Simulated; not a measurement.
# AlH18N3Si6: a spread of methods and bases

Aim: run AlH18N3Si6 under a spread of inputs, and see what each costs and gives.

Program: an electronic-structure code, Gaussian basis. Level of theory: the settings change from run to run. These are calculated values, not measurements.

### 1 The relaxed structure

The geometry comes from an earlier relaxation with PBE0-D4 in a triple-zeta def2 set; it is a stationary point, not always the lowest conformer.

SMILES `[SiH3][N]([SiH3])[Al]([N]([SiH3])[SiH3])[N]([SiH3])[SiH3]`, 28 atoms, charge 0, spin multiplicity 1.

Atoms are counted from 1 here; the program's logs count them from 0.

Bond lengths: Si1–N2 1.737 Å, Si1–H11 1.488 Å, Si1–H12 1.488 Å, Si1–H13 1.488 Å, N2–Si3 1.732 Å, N2–Al4 1.782 Å, Si3–H14 1.487 Å, Si3–H15 1.488 Å, Si3–H16 1.489 Å, Al4–N5 1.795 Å, Al4–N8 1.782 Å, N5–Si6 1.729 Å, N5–Si7 1.729 Å, Si6–H17 1.492 Å, Si6–H18 1.488 Å, Si6–H19 1.487 Å, Si7–H20 1.492 Å, Si7–H21 1.487 Å and more. Angles: N2–Si1–H11 108.6°, N2–Si1–H12 110.4°, N2–Si1–H13 112.1°, H11–Si1–H12 109.1°, H11–Si1–H13 108.5°, H12–Si1–H13 108.0°, Si1–N2–Si3 118.2°, Si1–N2–Al4 117.8°, Si3–N2–Al4 123.9°, N2–Si3–H14 112.3°, N2–Si3–H15 108.7°, N2–Si3–H16 110.2°, H14–Si3–H15 108.9°, H14–Si3–H16 108.0°, H15–Si3–H16 108.6°, N2–Al4–N5 118.0°, N2–Al4–N8 124.0°, N5–Al4–N8 118.0° and more.

### 2 HSE06/aug-pcseg-2

Set apart from the defaults: D3(BJ) dispersion.

in.yaml

```yaml
crystal:
  periodic: [false, false, false]
  atoms:
    - {symbol: Si, position_ang: [0.911196, 0.902899, 2.725918]}
    - {symbol: N, position_ang: [-0.308588, 0.094064, 1.790338]}
    - {symbol: Si, position_ang: [-1.749613, -0.426525, 2.597889]}
    - {symbol: Al, position_ang: [-0.049858, -0.045704, 0.032504]}
    - {symbol: N, position_ang: [1.110268, 1.084118, -0.741331]}
    - {symbol: Si, position_ang: [2.586336, 0.446173, -1.375658]}
    - {symbol: Si, position_ang: [0.703248, 2.762191, -0.820947]}
    - {symbol: N, position_ang: [-0.873550, -1.239298, -1.003660]}
    - {symbol: Si, position_ang: [-0.937646, -0.922189, -2.710221]}
    - {symbol: Si, position_ang: [-1.508855, -2.742947, -0.424729]}
    - {symbol: H, position_ang: [0.692486, 0.589573, 4.164522]}
    - {symbol: H, position_ang: [2.266303, 0.435713, 2.327683]}
    - {symbol: H, position_ang: [0.863591, 2.380162, 2.552463]}
    - {symbol: H, position_ang: [-1.514326, -1.608973, 3.468095]}
    - {symbol: H, position_ang: [-2.770274, -0.777745, 1.573347]}
    - {symbol: H, position_ang: [-2.288248, 0.670416, 3.448204]}
    - {symbol: H, position_ang: [2.589441, -1.018124, -1.091164]}
    - {symbol: H, position_ang: [3.770271, 1.063701, -0.719177]}
    - {symbol: H, position_ang: [2.709037, 0.656364, -2.842863]}
    - {symbol: H, position_ang: [-0.649265, 2.915249, -0.210782]}
    - {symbol: H, position_ang: [1.669986, 3.614707, -0.079036]}
    - {symbol: H, position_ang: [0.650303, 3.240415, -2.228905]}
    - {symbol: H, position_ang: [0.369494, -1.171148, -3.376596]}
    - {symbol: H, position_ang: [-1.957203, -1.817520, -3.322137]}
    - {symbol: H, position_ang: [-1.320601, 0.493187, -2.961722]}
    - {symbol: H, position_ang: [-1.054266, -2.944339, 0.978011]}
    - {symbol: H, position_ang: [-2.994863, -2.779807, -0.459210]}
    - {symbol: H, position_ang: [-1.001302, -3.870013, -1.254538]}
basis:
  gaussian: {orbitals: aug-pcseg-2}
hamiltonian: {xc: {name: HSE06}, dispersion: d3bj}
```

On the command line:

```
dft run in.yaml --threads 4 --pin off --events-out ev --progress --plain --max-ram 66560MiB --backend cuda --devices 0, --max-vram 37GiB
```

What it wrote:

```text
Functional definition: HSE06
  name "HSE06"
  cite "Heyd, Scuseria & Ernzerhof, J. Chem. Phys. 118, 8207 (2003) doi:10.1063/1.1564060"
  cite "Krukau, Vydrov, Izmaylov & Scuseria, J. Chem. Phys. 125, 224106 (2006) doi:10.1063/1.2404663"
  cite "Heyd & Scuseria, J. Chem. Phys. 120, 7274 (2004) doi:10.1063/1.1668634"
  cite "Ernzerhof & Perdew, J. Chem. Phys. 109, 3313 (1998) doi:10.1063/1.476928"
  cite "Perdew, Burke & Ernzerhof, Phys. Rev. Lett. 77, 3865 (1996) doi:10.1103/PhysRevLett.77.3865"
  parent pbe
  parameter a = 0.25
  parameter omega = 0.11/bohr
  # The whole range is PBE's own exchange, as in plane waves. The composition of these papers is wPBEh.
  exchange = pbe_x - a*pbe_x_sr(omega) + a*exact_x_sr(omega)
  correlation = pbe_c
4056 factors; their error is unknown
357 factors; integrals over basis functions are off by at most 1.5e-6 eV
mean field evaluation 1: about -58580.9306 eV, gradient 1.1e2 eV
mean field evaluation 2: about -58491.0605 eV, gradient 2.1e2 eV
mean field evaluation 4: about -58605.8162 eV, gradient 1.3e1 eV
mean field evaluation 8: about -58606.2558 eV, gradient 5.1e-1 eV
mean field evaluation 16: about -58606.5186 eV, gradient 3.0e-4 eV
mean field -58606.51855401 eV, -2153.7498319348 hartree, gradient 5.6e-5 eV, S^2 0.000000; 0 other end points of the search recorded, 2 dependent functions left out
reference -58606.51867333 eV, -2153.7498363199 hartree; 68, 68 occupied and 832, 832 virtual orbitals, 4056 factors
Total energy: -58607.45146126 eV, -2153.7841156437 hartree
```

Run time: 42 s. Hardware: 1 × H100 (card shared with other runs) with 4 threads of AMD EPYC 7R13, shared host.

### 3 LC-wPBE/def2-mTZVPP

Options: charge -1, multiplicity 2, a point charge of 0.50 e beside it.

in.yaml, as its differences from that of step 2:

```diff
@@ -32,3 +32,5 @@
 basis:
-  gaussian: {orbitals: aug-pcseg-2}
-hamiltonian: {xc: {name: HSE06}, dispersion: d3bj}
+  gaussian: {orbitals: def2-mTZVPP, point_charges: [{charge: 0.50, position_ang: [7.327, 0.714, 0.229]}]}
+total_charge: -1
+magnetization: {spin_polarized: true, initial_magnetization: 1}
+hamiltonian: {xc: {name: LC-wPBE}}
```

The command is unchanged.

What it wrote (excerpt; [...] marks lines left out):

```text
Functional definition: LC-wPBE
  name "LC-wPBE"
  cite "Vydrov & Scuseria, J. Chem. Phys. 125, 234109 (2006) doi:10.1063/1.2409292"
  cite "Heyd & Scuseria, J. Chem. Phys. 120, 7274 (2004) doi:10.1063/1.1668634"
  cite "Ernzerhof & Perdew, J. Chem. Phys. 109, 3313 (1998) doi:10.1063/1.476928"
  cite "Perdew, Burke & Ernzerhof, Phys. Rev. Lett. 77, 3865 (1996) doi:10.1103/PhysRevLett.77.3865"
  parent pbe
[...]
3201 factors; their error is unknown
1391 factors; integrals over basis functions are off by at most 7.9e-6 eV
[...]
mean field -58614.90459504 eV, -2154.0580132585 hartree, gradient 1.6e-5 eV, S^2 0.754949; 4 other end points of the search recorded, 0 dependent functions left out
reference -58614.90459506 eV, -2154.0580132591 hartree; 69, 68 occupied and 277, 278 virtual orbitals, 3201 factors
Total energy: -58614.90459506 eV, -2154.0580132591 hartree
```

Wall time 37 s (1 × H100 (card shared with other runs) with 4 threads of AMD EPYC 7R13, shared host).

⟨S²⟩ 0.755.

### 4 revPBE/cc-pVTZ

Set apart from the defaults: atoms shaken by 0.03 Å, D3(BJ) dispersion, high accuracy, the search for lower states set to light.

in.yaml

```yaml
crystal:
  periodic: [false, false, false]
  atoms:
    - {symbol: Si, position_ang: [0.909280, 0.873615, 2.666832]}
    - {symbol: N, position_ang: [-0.261619, 0.064767, 1.815283]}
    - {symbol: Si, position_ang: [-1.715535, -0.401182, 2.553971]}
    - {symbol: Al, position_ang: [-0.034292, -0.013805, 0.051269]}
    - {symbol: N, position_ang: [1.101079, 1.098052, -0.759766]}
    - {symbol: Si, position_ang: [2.559765, 0.452326, -1.425957]}
    - {symbol: Si, position_ang: [0.690720, 2.722018, -0.756565]}
    - {symbol: N, position_ang: [-0.908532, -1.223974, -0.970373]}
    - {symbol: Si, position_ang: [-0.976642, -0.938738, -2.696502]}
    - {symbol: Si, position_ang: [-1.458058, -2.735579, -0.462942]}
    - {symbol: H, position_ang: [0.696848, 0.649973, 4.150683]}
    - {symbol: H, position_ang: [2.236787, 0.479928, 2.324482]}
    - {symbol: H, position_ang: [0.855331, 2.375097, 2.652329]}
    - {symbol: H, position_ang: [-1.527113, -1.579099, 3.477267]}
    - {symbol: H, position_ang: [-2.794015, -0.762240, 1.613216]}
    - {symbol: H, position_ang: [-2.291284, 0.656939, 3.455409]}
    - {symbol: H, position_ang: [2.634185, -0.968652, -1.025947]}
    - {symbol: H, position_ang: [3.760537, 1.066438, -0.721864]}
    - {symbol: H, position_ang: [2.694356, 0.645810, -2.860708]}
    - {symbol: H, position_ang: [-0.614986, 2.861906, -0.243392]}
    - {symbol: H, position_ang: [1.652680, 3.624843, -0.093712]}
    - {symbol: H, position_ang: [0.672535, 3.277037, -2.227703]}
    - {symbol: H, position_ang: [0.374121, -1.189263, -3.366608]}
    - {symbol: H, position_ang: [-1.948935, -1.837304, -3.332067]}
    - {symbol: H, position_ang: [-1.356096, 0.491463, -2.991031]}
    - {symbol: H, position_ang: [-1.030036, -2.907734, 0.982339]}
    - {symbol: H, position_ang: [-2.965458, -2.752482, -0.500079]}
    - {symbol: H, position_ang: [-0.956537, -3.864994, -1.286372]}
basis:
  gaussian: {orbitals: cc-pVTZ}
hamiltonian: {xc: {name: revPBE}, dispersion: d3bj}
accuracy: high
scf: {lower_state_search: light}
```

Launched as before.

What it wrote:

```text
Functional definition: revPBE
  name "revPBE"
  cite "Zhang & Yang, Phys. Rev. Lett. 80, 890 (1998) doi:10.1103/PhysRevLett.80.890"
  cite "Perdew, Burke & Ernzerhof, Phys. Rev. Lett. 77, 3865 (1996) doi:10.1103/PhysRevLett.77.3865"
  parameter kappa = 1.245
  parameter beta = 0.06672455060314922
  exchange = pbe_x(kappa = kappa, mu = beta*pi^2/3)
  correlation = pbe_c(beta = beta)
10712 factors; integrals over basis functions are off by at most 9.8e-8 eV
mean field evaluation 1: about -58591.7956 eV, gradient 1.2e2 eV
mean field evaluation 2: about -58473.6699 eV, gradient 2.3e2 eV
mean field evaluation 4: about -58619.9590 eV, gradient 1.8e1 eV
mean field evaluation 8: about -58620.9711 eV, gradient 8.6e-1 eV
mean field evaluation 16: about -58620.9591 eV, gradient 5.0e-4 eV
mean field -58620.95912134 eV, -2154.2805129961 hartree, gradient 6.4e-8 eV, S^2 0.000000; 0 other end points of the search recorded, 0 dependent functions left out
reference -58620.95913032 eV, -2154.2805133259 hartree; 68, 68 occupied and 512, 512 virtual orbitals, 10712 factors
Total energy: -58623.38218281 eV, -2154.3695588625 hartree
```

It took 28 s on 1 × H100 (card shared with other runs) with 4 threads of AMD EPYC 7R13, shared host; peak host memory 2.9 GiB.

### 5 SPW92/6-31G*

Set apart from the defaults: multiplicity 3.

in.yaml

```yaml
crystal:
  periodic: [false, false, false]
  atoms:
    - {symbol: Si, position_ang: [0.911196, 0.902899, 2.725918]}
    - {symbol: N, position_ang: [-0.308588, 0.094064, 1.790338]}
    - {symbol: Si, position_ang: [-1.749613, -0.426525, 2.597889]}
    - {symbol: Al, position_ang: [-0.049858, -0.045704, 0.032504]}
    - {symbol: N, position_ang: [1.110268, 1.084118, -0.741331]}
    - {symbol: Si, position_ang: [2.586336, 0.446173, -1.375658]}
    - {symbol: Si, position_ang: [0.703248, 2.762191, -0.820947]}
    - {symbol: N, position_ang: [-0.873550, -1.239298, -1.003660]}
    - {symbol: Si, position_ang: [-0.937646, -0.922189, -2.710221]}
    - {symbol: Si, position_ang: [-1.508855, -2.742947, -0.424729]}
    - {symbol: H, position_ang: [0.692486, 0.589573, 4.164522]}
    - {symbol: H, position_ang: [2.266303, 0.435713, 2.327683]}
    - {symbol: H, position_ang: [0.863591, 2.380162, 2.552463]}
    - {symbol: H, position_ang: [-1.514326, -1.608973, 3.468095]}
    - {symbol: H, position_ang: [-2.770274, -0.777745, 1.573347]}
    - {symbol: H, position_ang: [-2.288248, 0.670416, 3.448204]}
    - {symbol: H, position_ang: [2.589441, -1.018124, -1.091164]}
    - {symbol: H, position_ang: [3.770271, 1.063701, -0.719177]}
    - {symbol: H, position_ang: [2.709037, 0.656364, -2.842863]}
    - {symbol: H, position_ang: [-0.649265, 2.915249, -0.210782]}
    - {symbol: H, position_ang: [1.669986, 3.614707, -0.079036]}
    - {symbol: H, position_ang: [0.650303, 3.240415, -2.228905]}
    - {symbol: H, position_ang: [0.369494, -1.171148, -3.376596]}
    - {symbol: H, position_ang: [-1.957203, -1.817520, -3.322137]}
    - {symbol: H, position_ang: [-1.320601, 0.493187, -2.961722]}
    - {symbol: H, position_ang: [-1.054266, -2.944339, 0.978011]}
    - {symbol: H, position_ang: [-2.994863, -2.779807, -0.459210]}
    - {symbol: H, position_ang: [-1.001302, -3.870013, -1.254538]}
basis:
  gaussian: {orbitals: "6-31G*"}
magnetization: {spin_polarized: true, initial_magnetization: 2}
hamiltonian: {xc: {name: SPW92}}
```

On the command line:

```
dft run in.yaml --threads 4 --pin off --events-out ev --progress --plain --max-ram 66560MiB --backend cpu
```

What it wrote (excerpt; [...] marks lines left out):

```text
Functional definition: SPW92
  name "SPW92"
  cite "Dirac, Proc. Camb. Phil. Soc. 26, 376 (1930) doi:10.1017/S0305004100016108"
  cite "Slater, Phys. Rev. 81, 385 (1951) doi:10.1103/PhysRev.81.385"
  cite "Perdew & Wang, Phys. Rev. B 45, 13244 (1992) doi:10.1103/PhysRevB.45.13244"
[...]
2780 factors; their error is unknown
[...]
mean field -58364.83403033 eV, -2144.8680895092 hartree, gradient 2.1e-5 eV, S^2 2.001274; 8 other end points of the search recorded, 0 dependent functions left out
reference -58364.83409760 eV, -2144.8680919814 hartree; 69, 67 occupied and 145, 147 virtual orbitals, 2780 factors
Total energy: -58364.83409760 eV, -2144.8680919814 hartree
```

It took 32 s on 4 threads of AMD EPYC 7R13, shared host.

⟨S²⟩ 2.001.

[end of part 1 of 2]
